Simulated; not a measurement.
# AlGaPH (triplet): from a generated start to a stationary point

Where does this start of AlGaPH (triplet) end when it is relaxed?

Method: UKS PBE0/def2-TZVP; program: unnamed code, Gaussian basis.

## Step 1: Starting geometry

4 atoms, charge 0, spin multiplicity 3.

Atoms are counted from 1 here; the program's logs count them from 0.

Bond lengths: Ga1–Al2 2.722 Å, Al2–P3 2.213 Å. Angles: Ga1–Al2–P3 175.3°.

Geometry (Å):

```xyz
4
charge 0, multiplicity 3
Ga   -2.3010   -0.1628    0.0007
Al    0.4112   -0.3985    0.0011
P     2.5922   -0.7704   -0.0005
H    -0.7024    1.3317   -0.0014
```

The start was built by rule and, where that kept it together, relaxed with GFN2-xTB. Sticks and bond lists go by distance. No spin-orbit coupling is included. 

## Step 2: Relaxation

in.yaml reads:

```yaml
crystal:
  periodic: [false, false, false]
  atoms:
    - {symbol: Ga, position_ang: [-2.301044, -0.162768, 0.000723]}
    - {symbol: Al, position_ang: [0.411216, -0.398543, 0.001127]}
    - {symbol: P, position_ang: [2.592245, -0.770393, -0.000485]}
    - {symbol: H, position_ang: [-0.702417, 1.331705, -0.001365]}
basis:
  gaussian: {orbitals: def2-TZVP}
magnetization: {spin_polarized: true, initial_magnetization: 2}
hamiltonian: {xc: pbe0}
relax: {f_tol: 0.004, max_steps: 80}
```

Command:

```sh
dft run in.yaml --threads 1 --pin off --events-out ev --progress --plain --max-ram 2176MiB
```

Standard output:

```text
Functional definition: PBE0
  name "PBE0"
  cite "Adamo & Barone, J. Chem. Phys. 110, 6158 (1999) doi:10.1063/1.478522"
  cite "Perdew, Burke & Ernzerhof, Phys. Rev. Lett. 77, 3865 (1996) doi:10.1103/PhysRevLett.77.3865"
  parent pbe
  parameter a = 0.25
  parameter kappa = 0.804
  parameter beta = 0.06672455060314922
  exchange = (1 - a)*pbe_x(kappa = kappa, mu = beta*pi^2/3) + a*exact_x
  correlation = pbe_c(beta = beta)
1018 factors; their error is unknown
mean field evaluation 1: about -68260.6178 eV, gradient 2.0e1 eV
mean field evaluation 2: about -68202.0621 eV, gradient 7.3e1 eV
mean field evaluation 4: about -68263.3929 eV, gradient 6.6e0 eV
mean field evaluation 8: about -68263.8584 eV, gradient 8.9e-2 eV
mean field evaluation 16: about -68264.0702 eV, gradient 2.3e-3 eV
mean field evaluation 32: about -68264.0707 eV, gradient 1.1e-1 eV
mean field evaluation 64: about -68264.0794 eV, gradient 1.5e-1 eV
mean field -68264.08012383 eV, -2508.6586734955 hartree, gradient 6.0e-6 eV, S^2 2.075493; 8 other end points of the search recorded, 0 dependent functions left out
the calculation of the forces begins
reference -68264.08015010 eV, -2508.6586744606 hartree; 31, 29 occupied and 97, 99 virtual orbitals, 1018 factors
relax step   1: F+E_penalty+E_count = -68264.08012383 eV  Δ(F+E_penalty+E_count) = +0.000e0 eV  max|allowed force component| = 1.208e0 eV/Å  Δτ_max = 0.0000 Å  (279 SCF iters, accepted)
these checks for a lower state are left out or cut short: starts, cluster_reference, orbital_swaps, neighbouring_geometries, increment
1018 factors; their error is unknown
mean field evaluation 96: about -68264.3443 eV, gradient 5.2e-5 eV
mean field -68264.34430558 eV, -2508.6683819954 hartree, gradient 3.0e-9 eV, S^2 2.030274; 1 other end points of the search recorded, 0 dependent functions left out
the calculation of the forces begins
reference -68264.34433130 eV, -2508.6683829408 hartree; 31, 29 occupied and 97, 99 virtual orbitals, 1018 factors
relax step   2: F+E_penalty+E_count = -68264.34430558 eV  Δ(F+E_penalty+E_count) = -2.642e-1 eV  max|allowed force component| = 6.092e-1 eV/Å  Δτ_max = 0.1949 Å  (237 SCF iters, accepted)
these checks for a lower state are left out or cut short: starts, cluster_reference, orbital_swaps, neighbouring_geometries, increment
1018 factors; their error is unknown
mean field -68264.36271675 eV, -2508.6690585936 hartree, gradient 8.3e-6 eV, S^2 2.024405; 0 other end points of the search recorded, 0 dependent functions left out
the calculation of the forces begins
reference -68264.36274238 eV, -2508.6690595353 hartree; 31, 29 occupied and 97, 99 virtual orbitals, 1018 factors
relax step   3: F+E_penalty+E_count = -68264.36271675 eV  Δ(F+E_penalty+E_count) = -1.841e-2 eV  max|allowed force component| = 3.372e-1 eV/Å  Δτ_max = 0.0536 Å  (69 SCF iters, accepted)
these checks for a lower state are left out or cut short: starts, cluster_reference, orbital_swaps, neighbouring_geometries, increment
1018 factors; their error is unknown
mean field evaluation 128: about -68264.1546 eV, gradient 2.6e-3 eV
mean field -68264.36680120 eV, -2508.6692086945 hartree, gradient 1.7e-7 eV, S^2 2.022036; 0 other end points of the search recorded, 0 dependent functions left out
the calculation of the forces begins
reference -68264.36682684 eV, -2508.6692096365 hartree; 31, 29 occupied and 97, 99 virtual orbitals, 1018 factors
relax step   4: F+E_penalty+E_count = -68264.36680120 eV  Δ(F+E_penalty+E_count) = -4.084e-3 eV  max|allowed force component| = 5.805e-2 eV/Å  Δτ_max = 0.0114 Å  (114 SCF iters, accepted)
these checks for a lower state are left out or cut short: starts, cluster_reference, orbital_swaps, neighbouring_geometries, increment
1018 factors; their error is unknown
mean field -68264.36691379 eV, -2508.6692128319 hartree, gradient 7.6e-6 eV, S^2 2.021575; 0 other end points of the search recorded, 0 dependent functions left out
the calculation of the forces begins
reference -68264.36693942 eV, -2508.6692137739 hartree; 31, 29 occupied and 97, 99 virtual orbitals, 1018 factors
relax step   5: F+E_penalty+E_count = -68264.36691379 eV  Δ(F+E_penalty+E_count) = -1.126e-4 eV  max|allowed force component| = 2.023e-3 eV/Å  Δτ_max = 0.0024 Å  (60 SCF iters, accepted)
1018 factors; their error is unknown
mean field evaluation 160: about -68264.1542 eV, gradient 8.7e-2 eV
mean field evaluation 192: about -68264.3669 eV, gradient 1.7e-5 eV
mean field evaluation 224: about -68264.3603 eV, gradient 1.5e-1 eV
mean field -68264.36691379 eV, -2508.6692128319 hartree, gradient 7.6e-6 eV, S^2 2.021575; 8 other end points of the search recorded, 0 dependent functions left out
the calculation of the forces begins
reference -68264.36693942 eV, -2508.6692137739 hartree; 31, 29 occupied and 97, 99 virtual orbitals, 1018 factors
Total energy: -68264.36693942 eV, -2508.6692137739 hartree
Atom 0 at    -2.257481    -0.094478     0.000106 Å, force     0.001281     0.001205     0.000188 eV/Å
Atom 1 at     0.372589    -0.295444     0.002162 Å, force     0.000338    -0.000744    -0.000492 eV/Å
Atom 2 at     2.509088    -0.718103    -0.001131 Å, force     0.000405    -0.000014     0.000255 eV/Å
Atom 3 at    -0.624196     1.108026    -0.001137 Å, force    -0.002023    -0.000448     0.000049 eV/Å
Dipole moment:    -1.012804     0.111449     0.001015 e Å
```

Run time: 2.3 min. Hardware: 1 thread of Intel Xeon Platinum 8488C, shared host; peak memory 0.56 GiB.

Relaxation path:

```csv
step,energy from step 1 (eV),largest force component (eV/Å)
1,0.0000,1.2078
2,-0.2642,0.6092
3,-0.2826,0.3372
4,-0.2867,0.0581
5,-0.2868,0.0020
```

Close pairs (by a distance rule), those that changed most:

```csv
bond,before (Å),after (Å),change (Å)
Al2–H4,2.058,1.721,-0.336
Ga1–Al2,2.722,2.638,-0.085
Al2–P3,2.213,2.178,-0.035
```

Mulliken charges at the end point, from the report:

```csv
atom,value (e)
Ga1,0.20
Al2,0.14
P3,-0.25
H4,-0.08
```

At the end: Bond lengths: Ga1–Al2 2.638 Å, Al2–P3 2.178 Å, Al2–H4 1.721 Å. Angles: Ga1–Al2–P3 173.2°, Ga1–Al2–H4 50.2°, P3–Al2–H4 136.6°.

## Step 3: Outcome

| quantity | value |
| --- | --- |
| steps | 5 |
| energy gained | 0.287 eV |
| shift from the start (rms) | 0.145 Å |
| total energy | -68264.3669 eV |
| dipole moment | 4.89 D |
| ⟨S²⟩ | 2.022 |

In words: By distance, Al2–H4 formed. Al2–H4 went from 2.058 to 1.721 Å. No vibrations were run, so this is a stationary point, not a proven minimum, and this spin need not be the ground state's.
